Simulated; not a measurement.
# FGeH₄NO: one molecule under many settings, part 2 of 2

Gaussian basis; the settings change from run to run. Earlier steps stand in the parts before.

## (7) rPW86-PBE/aug-pcseg-2

This run has atoms shaken by 0.15 Å, a point charge of 0.50 e beside it, D3(BJ) dispersion, the search for lower states set to off.

File in.yaml:

```yaml
crystal:
  periodic: [false, false, false]
  atoms:
    - {symbol: N, position_ang: [-0.538156, 1.376465, 0.061602]}
    - {symbol: Ge, position_ang: [0.618721, -0.163848, -0.248786]}
    - {symbol: O, position_ang: [0.203168, -0.878824, 1.614821]}
    - {symbol: F, position_ang: [-0.476463, -1.404834, -1.118683]}
    - {symbol: H, position_ang: [-1.538343, 1.021358, 0.341232]}
    - {symbol: H, position_ang: [-0.422901, 2.069895, -0.508481]}
    - {symbol: H, position_ang: [1.603862, 0.351652, -0.663036]}
    - {symbol: H, position_ang: [0.309462, -2.329029, 1.090282]}
basis:
  gaussian: {orbitals: aug-pcseg-2, point_charges: [{charge: 0.50, position_ang: [4.273, -0.781, -0.831]}]}
hamiltonian: {xc: {name: rPW86-PBE}, dispersion: d3bj}
scf: {lower_state_search: off}
output: {forces: true}
```

Launch:

```sh
dft run in.yaml --threads 2 --pin off --events-out ev --progress --plain --max-ram 4352MiB
```

The program printed, cut to the lines that bear on the results:

```text
Functional definition: rPW86-PBE
  name "rPW86-PBE"
  cite "Murray, Lee & Langreth, J. Chem. Theory Comput. 5, 2754 (2009) doi:10.1021/ct900365q"
  cite "Perdew, Burke & Ernzerhof, Phys. Rev. Lett. 77, 3865 (1996) doi:10.1103/PhysRevLett.77.3865"
  parent pbe
[...]
1255 factors; their error is unknown
[...]
mean field -62870.76582803 eV, -2310.4580288443 hartree, gradient 9.4e-6 eV, S^2 0.000000; 0 other end points of the search recorded, 0 dependent functions left out
[...]
reference -62870.76597943 eV, -2310.4580344083 hartree; 30, 30 occupied and 259, 259 virtual orbitals, 1255 factors
Total energy: -62870.90196909 eV, -2310.4630319361 hartree
Atom 0 at    -0.538156     1.376465     0.061602 Å, force    -1.226858    -7.952375     4.640350 eV/Å
Atom 1 at     0.618721    -0.163848    -0.248786 Å, force   -15.835593    -4.718895     7.757308 eV/Å
Atom 2 at     0.203168    -0.878824     1.614821 Å, force     1.748303    -4.006006    -4.413449 eV/Å
Atom 3 at    -0.476463    -1.404834    -1.118683 Å, force     1.637019     0.826009     0.255288 eV/Å
Atom 4 at    -1.538343     1.021358     0.341232 Å, force     2.446247     1.362708    -0.995732 eV/Å
Atom 5 at    -0.422901     2.069895    -0.508481 Å, force     0.094487     5.253697    -4.246549 eV/Å
Atom 6 at     1.603862     0.351652    -0.663036 Å, force    11.519808     4.788301    -4.865051 eV/Å
Atom 7 at     0.309462    -2.329029     1.090282 Å, force    -0.468431     4.459391     1.858654 eV/Å
Dipole moment:     0.239456     0.194403    -0.359150 e Å
Checks for a lower state left out: stability, starts, cluster_reference, orbital_swaps, neighbouring_geometries, increment
```

Wall time 11 s (2 threads of Arm Neoverse V1, shared host).

Largest force 18.254 eV/Å, dipole 2.27 D.

## (8) SPW92/cc-pVDZ

This run has charge +1, multiplicity 2, the search for lower states set to off.

File in.yaml:

```yaml
crystal:
  periodic: [false, false, false]
  atoms:
    - {symbol: N, position_ang: [-0.584242, 1.281609, 0.071889]}
    - {symbol: Ge, position_ang: [0.429993, -0.176885, -0.207171]}
    - {symbol: O, position_ang: [0.332468, -1.106850, 1.282329]}
    - {symbol: F, position_ang: [-0.199553, -1.257313, -1.429244]}
    - {symbol: H, position_ang: [-1.504761, 1.112032, 0.449350]}
    - {symbol: H, position_ang: [-0.622144, 1.962897, -0.670626]}
    - {symbol: H, position_ang: [1.842246, 0.178432, -0.672158]}
    - {symbol: H, position_ang: [0.398191, -2.051122, 1.119730]}
basis:
  gaussian: {orbitals: cc-pVDZ}
total_charge: 1
magnetization: {spin_polarized: true, initial_magnetization: 1}
hamiltonian: {xc: {name: SPW92}}
scf: {lower_state_search: off}
output: {forces: true}
```

Same command.

The program printed, cut to the lines that bear on the results:

```text
Functional definition: SPW92
  name "SPW92"
  cite "Dirac, Proc. Camb. Phil. Soc. 26, 376 (1930) doi:10.1017/S0305004100016108"
  cite "Slater, Phys. Rev. 81, 385 (1951) doi:10.1103/PhysRev.81.385"
  cite "Perdew & Wang, Phys. Rev. B 45, 13244 (1992) doi:10.1103/PhysRevB.45.13244"
[...]
1076 factors; their error is unknown
[...]
mean field -62697.54603897 eV, -2304.0923190090 hartree, gradient 2.1e-6 eV, S^2 0.752590; 0 other end points of the search recorded, 0 dependent functions left out
[...]
reference -62697.54606814 eV, -2304.0923200812 hartree; 30, 29 occupied and 59, 60 virtual orbitals, 1076 factors
Total energy: -62697.54606814 eV, -2304.0923200812 hartree
Atom 0 at    -0.584242     1.281609     0.071889 Å, force    -0.084661     0.019598     0.429405 eV/Å
Atom 1 at     0.429993    -0.176885    -0.207171 Å, force     1.914669    -1.492555    -1.064275 eV/Å
Atom 2 at     0.332468    -1.106850     1.282329 Å, force    -0.516928     1.396250     0.731886 eV/Å
Atom 3 at    -0.199553    -1.257313    -1.429244 Å, force    -0.351906     0.426558     0.228688 eV/Å
Atom 4 at    -1.504761     1.112032     0.449350 Å, force    -1.332653    -0.018056     0.700554 eV/Å
Atom 5 at    -0.622144     1.962897    -0.670626 Å, force     0.002965     1.149069    -0.933578 eV/Å
Atom 6 at     1.842246     0.178432    -0.672158 Å, force     0.128017     0.119383     0.028274 eV/Å
Atom 7 at     0.398191    -2.051122     1.119730 Å, force     0.240497    -1.600247    -0.120954 eV/Å
Dipole moment:    -0.215698     0.599324     0.174365 e Å
Checks for a lower state left out: stability, starts, cluster_reference, orbital_swaps, neighbouring_geometries, increment
```

It took 1.6 s on 2 threads of Arm Neoverse V1, shared host.

Largest force 2.651 eV/Å, ⟨S²⟩ 0.753.

## (9) HSE06/6-31G*

Options: density fitting with def2-universal-jkfit.

Changes to in.yaml since step 8:

```diff
@@ -12,7 +12,3 @@
 basis:
-  gaussian: {orbitals: cc-pVDZ}
-total_charge: 1
-magnetization: {spin_polarized: true, initial_magnetization: 1}
-hamiltonian: {xc: {name: SPW92}}
-scf: {lower_state_search: off}
-output: {forces: true}
+  gaussian: {orbitals: "6-31G*", fitting: {mean_field: def2-universal-jkfit}}
+hamiltonian: {xc: {name: HSE06}}
```

Same command.

The program printed, cut to the lines that bear on the results:

```text
Functional definition: HSE06
  name "HSE06"
  cite "Heyd, Scuseria & Ernzerhof, J. Chem. Phys. 118, 8207 (2003) doi:10.1063/1.1564060"
  cite "Krukau, Vydrov, Izmaylov & Scuseria, J. Chem. Phys. 125, 224106 (2006) doi:10.1063/1.2404663"
  cite "Heyd & Scuseria, J. Chem. Phys. 120, 7274 (2004) doi:10.1063/1.1668634"
  cite "Ernzerhof & Perdew, J. Chem. Phys. 109, 3313 (1998) doi:10.1063/1.476928"
  cite "Perdew, Burke & Ernzerhof, Phys. Rev. Lett. 77, 3865 (1996) doi:10.1103/PhysRevLett.77.3865"
  parent pbe
[...]
  # The whole range is PBE's own exchange, as in plane waves. The composition of these papers is wPBEh.
[...]
569 factors; integrals over basis functions are off by at most 7.5e-2 eV
569 factors; integrals over basis functions are off by at most 1.8e-7 eV
[...]
mean field -62817.36014232 eV, -2308.4954060941 hartree, gradient 3.1e-5 eV, S^2 0.000000; 0 other end points of the search recorded, 0 dependent functions left out
reference -62817.36018271 eV, -2308.4954075786 hartree; 30, 30 occupied and 58, 58 virtual orbitals, 569 factors
Total energy: -62817.36018271 eV, -2308.4954075786 hartree
```

Wall time 1.6 s (2 threads of Arm Neoverse V1, shared host).

## (10) B97M-V/cc-pVTZ

Set apart from the defaults: high accuracy.

Changes to in.yaml since step 9:

```diff
@@ -12,3 +12,4 @@
 basis:
-  gaussian: {orbitals: "6-31G*", fitting: {mean_field: def2-universal-jkfit}}
-hamiltonian: {xc: {name: HSE06}}
+  gaussian: {orbitals: cc-pVTZ}
+hamiltonian: {xc: {name: B97M-V}}
+accuracy: high
```

Launched as before.

The program printed, cut to the lines that bear on the results:

```text
Functional definition: B97M-V
  name "B97M-V"
  cite "Mardirossian & Head-Gordon, J. Chem. Phys. 142, 074111 (2015) doi:10.1063/1.4907719"
  cite "Becke, J. Chem. Phys. 107, 8554 (1997) doi:10.1063/1.475007"
  cite "Vydrov & Van Voorhis, J. Chem. Phys. 133, 244103 (2010) doi:10.1063/1.3521275"
  # Of w^i u^j: cxij and so on, Table III.
[...]
  gx(w, u) = cx00 + cx01*u + cx02*u^2 + (cx10 + cx11*u)*w
  gss(w, u) = css00 + css02*u^2 + css10*w + (css32*w^3 + css42*w^4)*u^2
  gos(w, u) = cos00 + cos01*u + cos03*u^3 + cos10*w + cos32*w^3*u^2
[...]
      + integral(e_c_pw_mod_opposite_spin*gos(b97_w_opposite, b97_u_opposite)) + vv10(b, c)
3242 factors; integrals over basis functions are off by at most 1.3e-8 eV
[...]
mean field -62830.82564695 eV, -2308.9902542623 hartree, gradient 1.2e-8 eV, S^2 0.000000; 0 other end points of the search recorded, 0 dependent functions left out
reference -62830.82565328 eV, -2308.9902544948 hartree; 30, 30 occupied and 159, 159 virtual orbitals, 3242 factors
Total energy: -62830.82565328 eV, -2308.9902544948 hartree
```

It took 64 s on 2 threads of Arm Neoverse V1, shared host; peak memory 1.1 GiB.

## (11) All runs side by side

| level | charge | multiplicity | geometry | functions | energy (eV) | time |
| --- | --- | --- | --- | --- | --- | --- |
| PBE-QIDH/def2-TZVP | 0 | 1 | relaxed | 165 | -62819.188 | 5.5 s |
| B97/6-31G* | 0 | 1 | relaxed, point charge | 88 | -62826.519 | 1.4 s |
| revPBE0/aug-cc-pVTZ | 0 | 1 | shaken | 289 | -62833.473 | 14 s |
| wB97X/aug-pcseg-2 | -1 | 2 | relaxed | 289 | -62842.904 | 6.4 min |
| RPBE/6-31G* | 0 | 1 | relaxed | 88 | -62827.828 | 2.3 s |
| rPW86-PBE/aug-pcseg-2 | 0 | 1 | shaken, point charge | 289 | -62870.902 | 11 s |
| SPW92/cc-pVDZ | 1 | 2 | relaxed | 89 | -62697.546 | 1.6 s |
| HSE06/6-31G* | 0 | 1 | relaxed | 88 | -62817.360 | 1.6 s |
| B97M-V/cc-pVTZ | 0 | 1 | relaxed | 189 | -62830.826 | 64 s |

## (12) Summary of results

What follows sums up all 2 parts.

| quantity | value |
| --- | --- |
| runs | 9 |
| quickest | B97/6-31G*, 1.4 s |
| slowest | wB97X/aug-pcseg-2, 6.4 min |
| spread of total energies, same state and geometry | 13.5 eV |

**Reading.** wB97X/aug-pcseg-2 took 264 times as long as B97/6-31G*. The jobs differ in tasks and options as well as level. The totals spread over 13 eV; they can't be compared across methods or bases. At the PBE0-D4/def2-TZVP geometry and in the same state, runs without warnings or point charges leave forces up to 1.32 eV/Å (RPBE/6-31G*), against 22.5 eV/Å where the atoms were moved.
